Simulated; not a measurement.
# GaAsH₃ (doublet): PBE, r2SCAN, PBE0, B3LYP, wB97M-V, B2PLYP, RPA-PBE over vertical spin and charge gaps, cc-pVTZ, part 2 of 3

Gaussian basis; cc-pVTZ, all electrons in the functionals, frozen cores in the correlation of double hybrids and RPA. Earlier steps stand in the parts before.

## Step 13: PBE0, charge 1, triplet

in.yaml reads:

```yaml
crystal:
  periodic: [false, false, false]
  atoms:
    - {symbol: Ga, position_ang: [0.000000, 0.014415, 1.238887]}
    - {symbol: As, position_ang: [0.000000, -0.033499, -1.189827]}
    - {symbol: H, position_ang: [0.000000, 1.367489, 2.035604]}
    - {symbol: H, position_ang: [0.000000, -1.366169, 1.989099]}
    - {symbol: H, position_ang: [0.000000, 1.491546, -1.281680]}
basis:
  gaussian: {orbitals: cc-pVTZ}
total_charge: 1
magnetization: {spin_polarized: true, initial_magnetization: 2}
hamiltonian: {xc: {name: PBE0}}
output: {forces: true, orbitals: {seedname: orbitals}}
```

Launch:

```console
$ dft run in.yaml --threads 2 --pin off --events-out ev --progress --plain --max-ram 24576MiB --backend cuda --devices 0, --max-vram 18GiB
```

What it wrote, cut to the lines that bear on the results:

```text
Functional definition: PBE0
  name "PBE0"
  cite "Adamo & Barone, J. Chem. Phys. 110, 6158 (1999) doi:10.1063/1.478522"
  cite "Perdew, Burke & Ernzerhof, Phys. Rev. Lett. 77, 3865 (1996) doi:10.1103/PhysRevLett.77.3865"
  parent pbe
[...]
1004 factors; their error is unknown
[...]
mean field -113245.96051162 eV, -4161.7122879330 hartree, gradient 5.0e-5 eV, S^2 2.007268; 2 other end points of the search recorded, 0 dependent functions left out
[...]
Atom 1 at     0.000000    -0.033499    -1.189827 Å, force     0.000000     0.604522    -0.546933 eV/Å
Atom 2 at     0.000000     1.367489     2.035604 Å, force    -0.000000     0.345014    -0.761497 eV/Å
Atom 3 at     0.000000    -1.366169     1.989099 Å, force    -0.000000    -0.034818    -0.572919 eV/Å
Atom 4 at     0.000000     1.491546    -1.281680 Å, force    -0.000000    -0.094640    -0.519736 eV/Å
Dipole moment:    -0.000000     0.134023    -0.130978 e Å
```

Run time: 7.5 s. Hardware: 1 × H100 (card shared with other runs) with 2 threads of AMD EPYC 7R13, shared host; peak host memory 0.8 GiB.

From the report: ⟨S²⟩ of the determinant 2.007 (pure triplet: 2.00).

From charge 0, doublet: +9.160 eV.

## Step 14: B3LYP, charge 0, doublet

in.yaml: that of step 13 with these lines changed.

```diff
@@ -10,5 +10,3 @@
   gaussian: {orbitals: cc-pVTZ}
-total_charge: 1
-magnetization: {spin_polarized: true, initial_magnetization: 2}
-hamiltonian: {xc: {name: PBE0}}
-output: {forces: true, orbitals: {seedname: orbitals}}
+magnetization: {spin_polarized: true, initial_magnetization: 1}
+hamiltonian: {xc: {name: B3LYP}}
```

Launched as before.

What it wrote, cut to the lines that bear on the results:

```text
Functional definition: B3LYP
  name "B3LYP"
  cite "Stephens, Devlin, Chabalowski & Frisch, J. Phys. Chem. 98, 11623 (1994) doi:10.1021/j100096a001"
  cite "Becke, Phys. Rev. A 38, 3098 (1988) doi:10.1103/PhysRevA.38.3098"
  cite "Lee, Yang & Parr, Phys. Rev. B 37, 785 (1988) doi:10.1103/PhysRevB.37.785"
  cite "Vosko, Wilk & Nusair, Can. J. Phys. 58, 1200 (1980) doi:10.1139/p80-159"
[...]
980 factors; their error is unknown
[...]
mean field -113272.15581032 eV, -4162.6749474045 hartree, gradient 1.6e-5 eV, S^2 0.752693; 1 other end points of the search recorded, 0 dependent functions left out
reference -113272.15605538 eV, -4162.6749564103 hartree; 34, 33 occupied and 94, 95 virtual orbitals, 980 factors
Total energy: -113272.15605538 eV, -4162.6749564103 hartree
```

It took 8.5 s on 1 × H100 (card shared with other runs) with 2 threads of AMD EPYC 7R13, shared host; peak host memory 0.79 GiB.

From the report: ⟨S²⟩ of the determinant 0.753 (pure doublet: 0.75).

## Step 15: B3LYP, charge 0, quartet

in.yaml: that of step 14 with these lines changed.

```diff
@@ -10,3 +10,3 @@
   gaussian: {orbitals: cc-pVTZ}
-magnetization: {spin_polarized: true, initial_magnetization: 1}
+magnetization: {spin_polarized: true, initial_magnetization: 3}
 hamiltonian: {xc: {name: B3LYP}}
```

The command is unchanged.

What it wrote, cut to the lines that bear on the results:

```text
Functional definition: B3LYP
  name "B3LYP"
  cite "Stephens, Devlin, Chabalowski & Frisch, J. Phys. Chem. 98, 11623 (1994) doi:10.1021/j100096a001"
  cite "Becke, Phys. Rev. A 38, 3098 (1988) doi:10.1103/PhysRevA.38.3098"
  cite "Lee, Yang & Parr, Phys. Rev. B 37, 785 (1988) doi:10.1103/PhysRevB.37.785"
  cite "Vosko, Wilk & Nusair, Can. J. Phys. 58, 1200 (1980) doi:10.1139/p80-159"
[...]
980 factors; their error is unknown
[...]
mean field -113268.23154183 eV, -4162.5307331976 hartree, gradient 2.8e-5 eV, S^2 3.755480; 3 other end points of the search recorded, 0 dependent functions left out
reference -113268.23178784 eV, -4162.5307422381 hartree; 35, 32 occupied and 93, 96 virtual orbitals, 980 factors
Total energy: -113268.23178784 eV, -4162.5307422381 hartree
```

It took 5.5 s on 1 × H100 (card shared with other runs) with 2 threads of AMD EPYC 7R13, shared host; peak host memory 0.79 GiB.

From the report: ⟨S²⟩ of the determinant 3.755 (pure quartet: 3.75).

From charge 0, doublet: +3.924 eV.

## Step 16: B3LYP, charge 1, singlet

in.yaml: that of step 15 with these lines changed.

```diff
@@ -10,3 +10,4 @@
   gaussian: {orbitals: cc-pVTZ}
-magnetization: {spin_polarized: true, initial_magnetization: 3}
+total_charge: 1
+magnetization: {spin_polarized: true, initial_magnetization: 0}
 hamiltonian: {xc: {name: B3LYP}}
```

Launch:

```console
$ dft run in.yaml --threads 1 --pin off --events-out ev --progress --plain --max-ram 4096MiB --backend cpu
```

What it wrote, cut to the lines that bear on the results:

```text
Functional definition: B3LYP
  name "B3LYP"
  cite "Stephens, Devlin, Chabalowski & Frisch, J. Phys. Chem. 98, 11623 (1994) doi:10.1021/j100096a001"
  cite "Becke, Phys. Rev. A 38, 3098 (1988) doi:10.1103/PhysRevA.38.3098"
  cite "Lee, Yang & Parr, Phys. Rev. B 37, 785 (1988) doi:10.1103/PhysRevB.37.785"
  cite "Vosko, Wilk & Nusair, Can. J. Phys. 58, 1200 (1980) doi:10.1139/p80-159"
[...]
980 factors; their error is unknown
[...]
mean field -113263.01592143 eV, -4162.3390626830 hartree, gradient 2.3e-5 eV, S^2 0.640826; 9 other end points of the search recorded, 0 dependent functions left out
reference -113263.01616483 eV, -4162.3390716279 hartree; 33, 33 occupied and 95, 95 virtual orbitals, 980 factors
Total energy: -113263.01616483 eV, -4162.3390716279 hartree
```

Wall time 28 s (1 thread of AMD EPYC 7R13, shared host); peak memory 0.43 GiB.

From the report: ⟨S²⟩ of the determinant 0.641 (pure singlet: 0.00). The determinant is far from a pure spin state, so its energy mixes those of several spin states (harmless only where they are near-degenerate, as at dissociation).

From charge 0, doublet: +9.140 eV.

## Step 17: B3LYP, charge 1, triplet

in.yaml: that of step 16 with these lines changed.

```diff
@@ -11,3 +11,3 @@
 total_charge: 1
-magnetization: {spin_polarized: true, initial_magnetization: 0}
+magnetization: {spin_polarized: true, initial_magnetization: 2}
 hamiltonian: {xc: {name: B3LYP}}
```

Launch:

```console
$ dft run in.yaml --threads 2 --pin off --events-out ev --progress --plain --max-ram 24576MiB --backend cuda --devices 0, --max-vram 18GiB
```

What it wrote, cut to the lines that bear on the results:

```text
Functional definition: B3LYP
  name "B3LYP"
  cite "Stephens, Devlin, Chabalowski & Frisch, J. Phys. Chem. 98, 11623 (1994) doi:10.1021/j100096a001"
  cite "Becke, Phys. Rev. A 38, 3098 (1988) doi:10.1103/PhysRevA.38.3098"
  cite "Lee, Yang & Parr, Phys. Rev. B 37, 785 (1988) doi:10.1103/PhysRevB.37.785"
  cite "Vosko, Wilk & Nusair, Can. J. Phys. 58, 1200 (1980) doi:10.1139/p80-159"
[...]
980 factors; their error is unknown
[...]
mean field -113262.92321163 eV, -4162.3356556605 hartree, gradient 3.3e-5 eV, S^2 2.005323; 2 other end points of the search recorded, 0 dependent functions left out
reference -113262.92345179 eV, -4162.3356644863 hartree; 34, 32 occupied and 94, 96 virtual orbitals, 980 factors
Total energy: -113262.92345179 eV, -4162.3356644863 hartree
```

It took 6.5 s on 1 × H100 (card shared with other runs) with 2 threads of AMD EPYC 7R13, shared host; peak host memory 0.79 GiB.

From the report: ⟨S²⟩ of the determinant 2.005 (pure triplet: 2.00).

From charge 0, doublet: +9.233 eV.

## Step 18: wB97M-V, charge 0, doublet

in.yaml: that of step 17 with these lines changed.

```diff
@@ -10,4 +10,4 @@
   gaussian: {orbitals: cc-pVTZ}
-total_charge: 1
-magnetization: {spin_polarized: true, initial_magnetization: 2}
-hamiltonian: {xc: {name: B3LYP}}
+magnetization: {spin_polarized: true, initial_magnetization: 1}
+hamiltonian: {xc: {name: wB97M-V}}
+output: {forces: true, orbitals: {seedname: orbitals}}
```

Same command.

What it wrote:

```text
Functional definition: wB97M-V
  name "wB97M-V"
  cite "Mardirossian & Head-Gordon, J. Chem. Phys. 144, 214110 (2016) doi:10.1063/1.4952647"
  cite "Becke, J. Chem. Phys. 107, 8554 (1997) doi:10.1063/1.475007"
  cite "Vydrov & Van Voorhis, J. Chem. Phys. 133, 244103 (2010) doi:10.1063/1.3521275"
  # Of w^i u^j: cxij and so on, Table III.
  parameter omega = 0.3/bohr
  parameter cx = 0.15
  parameter cx01 = 1.007
  parameter cx10 = 0.259
  parameter css00 = 0.443
  parameter css04 = -1.437
  parameter css10 = -4.535
  parameter css20 = -3.390
  parameter css43 = 4.278
  parameter cos00 = 1.000
  parameter cos10 = 1.358
  parameter cos20 = 2.924
  parameter cos21 = -8.812
  parameter cos60 = -1.390
  parameter cos61 = 9.142
  parameter b = 6.0
  parameter c = 0.01
  gx(w, u) = 1 - cx + cx01*u + cx10*w
  gss(w, u) = css00 + css04*u^4 + css10*w + css20*w^2 + css43*w^4*u^3
  gos(w, u) = cos00 + cos10*w + (cos20 + cos21*u)*w^2 + (cos60 + cos61*u)*w^6
  exchange = spin_sum(e_x_unif_sr(omega)*gx(b97_w, b97_u_x)) + cx*exact_x_sr(omega) + exact_x_lr(omega)
  correlation = spin_sum(e_c_pw_mod_same_spin*gss(b97_w, b97_u_same))
      + integral(e_c_pw_mod_opposite_spin*gos(b97_w_opposite, b97_u_opposite)) + vv10(b, c)
952 factors; their error is unknown
205 factors; integrals over basis functions are off by at most 1.3e-5 eV
mean field evaluation 1: about -113262.0368 eV, gradient 1.2e1 eV
mean field evaluation 2: about -113262.3904 eV, gradient 8.6e0 eV
mean field evaluation 4: about -113262.5711 eV, gradient 3.0e-1 eV
mean field evaluation 8: about -113262.9384 eV, gradient 1.2e-1 eV
mean field evaluation 16: about -113262.9384 eV, gradient 8.2e-5 eV
mean field -113262.93844916 eV, -4162.3362156294 hartree, gradient 8.2e-5 eV, S^2 0.752771; 1 other end points of the search recorded, 0 dependent functions left out
the calculation of the forces begins
reference -113262.93849562 eV, -4162.3362173370 hartree; 34, 33 occupied and 94, 95 virtual orbitals, 952 factors
Total energy: -113262.93849562 eV, -4162.3362173370 hartree
Atom 0 at     0.000000     0.014415     1.238887 Å, force    -0.000000    -0.003532     0.044106 eV/Å
Atom 1 at     0.000000    -0.033499    -1.189827 Å, force     0.000000     0.136218     0.089625 eV/Å
Atom 2 at     0.000000     1.367489     2.035604 Å, force     0.000000    -0.127465    -0.082351 eV/Å
Atom 3 at     0.000000    -1.366169     1.989099 Å, force    -0.000000     0.126806    -0.065487 eV/Å
Atom 4 at     0.000000     1.491546    -1.281680 Å, force    -0.000000    -0.132028     0.014105 eV/Å
Dipole moment:    -0.000000     0.050625     0.061376 e Å
```

It took 18 s on 1 × H100 (card shared with other runs) with 2 threads of AMD EPYC 7R13, shared host; peak host memory 0.91 GiB.

From the report: ⟨S²⟩ of the determinant 0.753 (pure doublet: 0.75).

## Step 19: wB97M-V, charge 0, quartet

in.yaml: that of step 18 with these lines changed.

```diff
@@ -10,3 +10,3 @@
   gaussian: {orbitals: cc-pVTZ}
-magnetization: {spin_polarized: true, initial_magnetization: 1}
+magnetization: {spin_polarized: true, initial_magnetization: 3}
 hamiltonian: {xc: {name: wB97M-V}}
```

The command is unchanged.

What it wrote:

```text
Functional definition: wB97M-V
  name "wB97M-V"
  cite "Mardirossian & Head-Gordon, J. Chem. Phys. 144, 214110 (2016) doi:10.1063/1.4952647"
  cite "Becke, J. Chem. Phys. 107, 8554 (1997) doi:10.1063/1.475007"
  cite "Vydrov & Van Voorhis, J. Chem. Phys. 133, 244103 (2010) doi:10.1063/1.3521275"
  # Of w^i u^j: cxij and so on, Table III.
  parameter omega = 0.3/bohr
  parameter cx = 0.15
  parameter cx01 = 1.007
  parameter cx10 = 0.259
  parameter css00 = 0.443
  parameter css04 = -1.437
  parameter css10 = -4.535
  parameter css20 = -3.390
  parameter css43 = 4.278
  parameter cos00 = 1.000
  parameter cos10 = 1.358
  parameter cos20 = 2.924
  parameter cos21 = -8.812
  parameter cos60 = -1.390
  parameter cos61 = 9.142
  parameter b = 6.0
  parameter c = 0.01
  gx(w, u) = 1 - cx + cx01*u + cx10*w
  gss(w, u) = css00 + css04*u^4 + css10*w + css20*w^2 + css43*w^4*u^3
  gos(w, u) = cos00 + cos10*w + (cos20 + cos21*u)*w^2 + (cos60 + cos61*u)*w^6
  exchange = spin_sum(e_x_unif_sr(omega)*gx(b97_w, b97_u_x)) + cx*exact_x_sr(omega) + exact_x_lr(omega)
  correlation = spin_sum(e_c_pw_mod_same_spin*gss(b97_w, b97_u_same))
      + integral(e_c_pw_mod_opposite_spin*gos(b97_w_opposite, b97_u_opposite)) + vv10(b, c)
952 factors; their error is unknown
205 factors; integrals over basis functions are off by at most 1.3e-5 eV
mean field evaluation 1: about -113257.5941 eV, gradient 1.4e1 eV
mean field evaluation 2: about -113258.3504 eV, gradient 9.2e0 eV
mean field evaluation 4: about -113258.6073 eV, gradient 5.2e-1 eV
mean field evaluation 8: about -113258.6139 eV, gradient 4.4e-2 eV
mean field evaluation 16: about -113258.9784 eV, gradient 1.4e-3 eV
mean field -113258.97844159 eV, -4162.1906880354 hartree, gradient 7.2e-5 eV, S^2 3.756503; 2 other end points of the search recorded, 0 dependent functions left out
the calculation of the forces begins
reference -113258.97848519 eV, -4162.1906896377 hartree; 35, 32 occupied and 93, 96 virtual orbitals, 952 factors
Total energy: -113258.97848519 eV, -4162.1906896377 hartree
Atom 0 at     0.000000     0.014415     1.238887 Å, force    -0.000000    -0.528503     3.178486 eV/Å
Atom 1 at     0.000000    -0.033499    -1.189827 Å, force     0.000000     0.555292    -1.256768 eV/Å
Atom 2 at     0.000000     1.367489     2.035604 Å, force     0.000000     0.187024    -0.884249 eV/Å
Atom 3 at     0.000000    -1.366169     1.989099 Å, force    -0.000000    -0.005797    -0.696032 eV/Å
Atom 4 at     0.000000     1.491546    -1.281680 Å, force    -0.000000    -0.208016    -0.341437 eV/Å
Dipole moment:    -0.000000     0.080539    -0.868678 e Å
```

Wall time 10 s (1 × H100 (card shared with other runs) with 2 threads of AMD EPYC 7R13, shared host); peak host memory 0.92 GiB.

From the report: ⟨S²⟩ of the determinant 3.757 (pure quartet: 3.75).

From charge 0, doublet: +3.960 eV.

## Step 20: wB97M-V, charge 1, singlet

in.yaml: that of step 19 with these lines changed.

```diff
@@ -10,3 +10,4 @@
   gaussian: {orbitals: cc-pVTZ}
-magnetization: {spin_polarized: true, initial_magnetization: 3}
+total_charge: 1
+magnetization: {spin_polarized: true, initial_magnetization: 0}
 hamiltonian: {xc: {name: wB97M-V}}
```

Launch:

```console
$ dft run in.yaml --threads 1 --pin off --events-out ev --progress --plain --max-ram 4096MiB --backend cpu
```

What it wrote:

```text
Functional definition: wB97M-V
  name "wB97M-V"
  cite "Mardirossian & Head-Gordon, J. Chem. Phys. 144, 214110 (2016) doi:10.1063/1.4952647"
  cite "Becke, J. Chem. Phys. 107, 8554 (1997) doi:10.1063/1.475007"
  cite "Vydrov & Van Voorhis, J. Chem. Phys. 133, 244103 (2010) doi:10.1063/1.3521275"
  # Of w^i u^j: cxij and so on, Table III.
  parameter omega = 0.3/bohr
  parameter cx = 0.15
  parameter cx01 = 1.007
  parameter cx10 = 0.259
  parameter css00 = 0.443
  parameter css04 = -1.437
  parameter css10 = -4.535
  parameter css20 = -3.390
  parameter css43 = 4.278
  parameter cos00 = 1.000
  parameter cos10 = 1.358
  parameter cos20 = 2.924
  parameter cos21 = -8.812
  parameter cos60 = -1.390
  parameter cos61 = 9.142
  parameter b = 6.0
  parameter c = 0.01
  gx(w, u) = 1 - cx + cx01*u + cx10*w
  gss(w, u) = css00 + css04*u^4 + css10*w + css20*w^2 + css43*w^4*u^3
  gos(w, u) = cos00 + cos10*w + (cos20 + cos21*u)*w^2 + (cos60 + cos61*u)*w^6
  exchange = spin_sum(e_x_unif_sr(omega)*gx(b97_w, b97_u_x)) + cx*exact_x_sr(omega) + exact_x_lr(omega)
  correlation = spin_sum(e_c_pw_mod_same_spin*gss(b97_w, b97_u_same))
      + integral(e_c_pw_mod_opposite_spin*gos(b97_w_opposite, b97_u_opposite)) + vv10(b, c)
952 factors; their error is unknown
205 factors; integrals over basis functions are off by at most 1.3e-5 eV
mean field evaluation 1: about -113252.9036 eV, gradient 9.7e0 eV
mean field evaluation 2: about -113253.3551 eV, gradient 4.9e0 eV
mean field evaluation 4: about -113253.4207 eV, gradient 2.1e-1 eV
mean field evaluation 8: about -113253.7877 eV, gradient 1.4e-1 eV
mean field evaluation 16: about -113253.7878 eV, gradient 4.5e-5 eV
mean field evaluation 32: about -113253.4187 eV, gradient 5.1e-1 eV
mean field -113253.86221896 eV, -4162.0026703218 hartree, gradient 1.8e-5 eV, S^2 0.516608; 5 other end points of the search recorded, 0 dependent functions left out
the calculation of the forces begins
reference -113253.86226875 eV, -4162.0026721517 hartree; 33, 33 occupied and 95, 95 virtual orbitals, 952 factors
Total energy: -113253.86226875 eV, -4162.0026721517 hartree
Atom 0 at     0.000000     0.014415     1.238887 Å, force    -0.000000    -0.283904     2.599811 eV/Å
Atom 1 at     0.000000    -0.033499    -1.189827 Å, force     0.000000     0.360842    -1.157130 eV/Å
Atom 2 at     0.000000     1.367489     2.035604 Å, force     0.000000    -0.088289    -0.661971 eV/Å
Atom 3 at     0.000000    -1.366169     1.989099 Å, force    -0.000000     0.189138    -0.572752 eV/Å
Atom 4 at     0.000000     1.491546    -1.281680 Å, force    -0.000000    -0.177787    -0.207959 eV/Å
Dipole moment:    -0.000000     0.121118    -0.359361 e Å
```

It took 77 s on 1 thread of AMD EPYC 7R13, shared host; peak memory 0.72 GiB.

From the report: ⟨S²⟩ of the determinant 0.517 (pure singlet: 0.00). The determinant is far from a pure spin state, so its energy mixes those of several spin states (harmless only where they are near-degenerate, as at dissociation).

From charge 0, doublet: +9.076 eV.

## Step 21: wB97M-V, charge 1, triplet

in.yaml: that of step 20 with these lines changed.

```diff
@@ -11,3 +11,3 @@
 total_charge: 1
-magnetization: {spin_polarized: true, initial_magnetization: 0}
+magnetization: {spin_polarized: true, initial_magnetization: 2}
 hamiltonian: {xc: {name: wB97M-V}}
```

Launch:

```console
$ dft run in.yaml --threads 2 --pin off --events-out ev --progress --plain --max-ram 24576MiB --backend cuda --devices 0, --max-vram 18GiB
```

What it wrote:

```text
Functional definition: wB97M-V
  name "wB97M-V"
  cite "Mardirossian & Head-Gordon, J. Chem. Phys. 144, 214110 (2016) doi:10.1063/1.4952647"
  cite "Becke, J. Chem. Phys. 107, 8554 (1997) doi:10.1063/1.475007"
  cite "Vydrov & Van Voorhis, J. Chem. Phys. 133, 244103 (2010) doi:10.1063/1.3521275"
  # Of w^i u^j: cxij and so on, Table III.
  parameter omega = 0.3/bohr
  parameter cx = 0.15
  parameter cx01 = 1.007
  parameter cx10 = 0.259
  parameter css00 = 0.443
  parameter css04 = -1.437
  parameter css10 = -4.535
  parameter css20 = -3.390
  parameter css43 = 4.278
  parameter cos00 = 1.000
  parameter cos10 = 1.358
  parameter cos20 = 2.924
  parameter cos21 = -8.812
  parameter cos60 = -1.390
  parameter cos61 = 9.142
  parameter b = 6.0
  parameter c = 0.01
  gx(w, u) = 1 - cx + cx01*u + cx10*w
  gss(w, u) = css00 + css04*u^4 + css10*w + css20*w^2 + css43*w^4*u^3
  gos(w, u) = cos00 + cos10*w + (cos20 + cos21*u)*w^2 + (cos60 + cos61*u)*w^6
  exchange = spin_sum(e_x_unif_sr(omega)*gx(b97_w, b97_u_x)) + cx*exact_x_sr(omega) + exact_x_lr(omega)
  correlation = spin_sum(e_c_pw_mod_same_spin*gss(b97_w, b97_u_same))
      + integral(e_c_pw_mod_opposite_spin*gos(b97_w_opposite, b97_u_opposite)) + vv10(b, c)
952 factors; their error is unknown
205 factors; integrals over basis functions are off by at most 1.3e-5 eV
mean field evaluation 1: about -113252.8948 eV, gradient 9.9e0 eV
mean field evaluation 2: about -113253.2954 eV, gradient 6.1e0 eV
mean field evaluation 4: about -113253.4013 eV, gradient 3.1e-1 eV
mean field evaluation 8: about -113253.7705 eV, gradient 1.5e-1 eV
mean field evaluation 16: about -113253.7709 eV, gradient 1.1e-3 eV
mean field -113253.77088369 eV, -4161.9993138126 hartree, gradient 3.9e-5 eV, S^2 2.006342; 0 other end points of the search recorded, 0 dependent functions left out
the calculation of the forces begins
reference -113253.77093234 eV, -4161.9993156003 hartree; 34, 32 occupied and 94, 96 virtual orbitals, 952 factors
Total energy: -113253.77093234 eV, -4161.9993156003 hartree
Atom 0 at     0.000000     0.014415     1.238887 Å, force    -0.000000    -0.792393     2.661547 eV/Å
Atom 1 at     0.000000    -0.033499    -1.189827 Å, force     0.000000     0.754379    -0.627661 eV/Å
Atom 2 at     0.000000     1.367489     2.035604 Å, force     0.000000     0.168092    -0.866032 eV/Å
Atom 3 at     0.000000    -1.366169     1.989099 Å, force    -0.000000     0.115655    -0.656016 eV/Å
Atom 4 at     0.000000     1.491546    -1.281680 Å, force     0.000000    -0.245734    -0.511838 eV/Å
Dipole moment:    -0.000000     0.121755    -0.148692 e Å
```

Run time: 14 s. Hardware: 1 × H100 (card shared with other runs) with 2 threads of AMD EPYC 7R13, shared host; peak host memory 0.92 GiB.

From the report: ⟨S²⟩ of the determinant 2.006 (pure triplet: 2.00).

From charge 0, doublet: +9.168 eV.

## Step 22: B2PLYP, charge 0, doublet

in.yaml: that of step 21 with these lines changed.

```diff
@@ -10,5 +10,4 @@
   gaussian: {orbitals: cc-pVTZ}
-total_charge: 1
-magnetization: {spin_polarized: true, initial_magnetization: 2}
-hamiltonian: {xc: {name: wB97M-V}}
-output: {forces: true, orbitals: {seedname: orbitals}}
+magnetization: {spin_polarized: true, initial_magnetization: 1}
+hamiltonian: {xc: {name: B2PLYP}}
+correlation: {electrons: outside_noble_gas}
```

Same command.

What it wrote, cut to the lines that bear on the results:

```text
Functional definition: B2PLYP
  name "B2PLYP"
  cite "Grimme, J. Chem. Phys. 124, 034108 (2006) doi:10.1063/1.2148954"
  cite "Becke, Phys. Rev. A 38, 3098 (1988) doi:10.1103/PhysRevA.38.3098"
  cite "Lee, Yang & Parr, Phys. Rev. B 37, 785 (1988) doi:10.1103/PhysRevB.37.785"
[...]
799 factors; integrals over basis functions are off by at most 1.3e-3 eV
[...]
mean field -113245.03919171 eV, -4161.6784300508 hartree, gradient 2.3e-6 eV, S^2 0.755265; 2 other end points of the search recorded, 0 dependent functions left out
28 core orbitals not correlated: weight in the atoms' cores, before any rotation towards them, 0.997 or more for the frozen orbitals, at most 0.002 for the correlated occupied ones
reference -113245.03934714 eV, -4161.6784357628 hartree; 6, 5 occupied and 94, 95 virtual orbitals, 799 factors
second order -6.60613238 eV of doubles, -0.00000000 eV of singles
Total energy: -113246.82300288 eV, -4161.7439839024 hartree
```

It took 12 s on 1 × H100 (card shared with other runs) with 2 threads of AMD EPYC 7R13, shared host; peak host memory 0.8 GiB.

From the report: ⟨S²⟩ of the determinant 0.755 (pure doublet: 0.75).

[end of part 2 of 3]
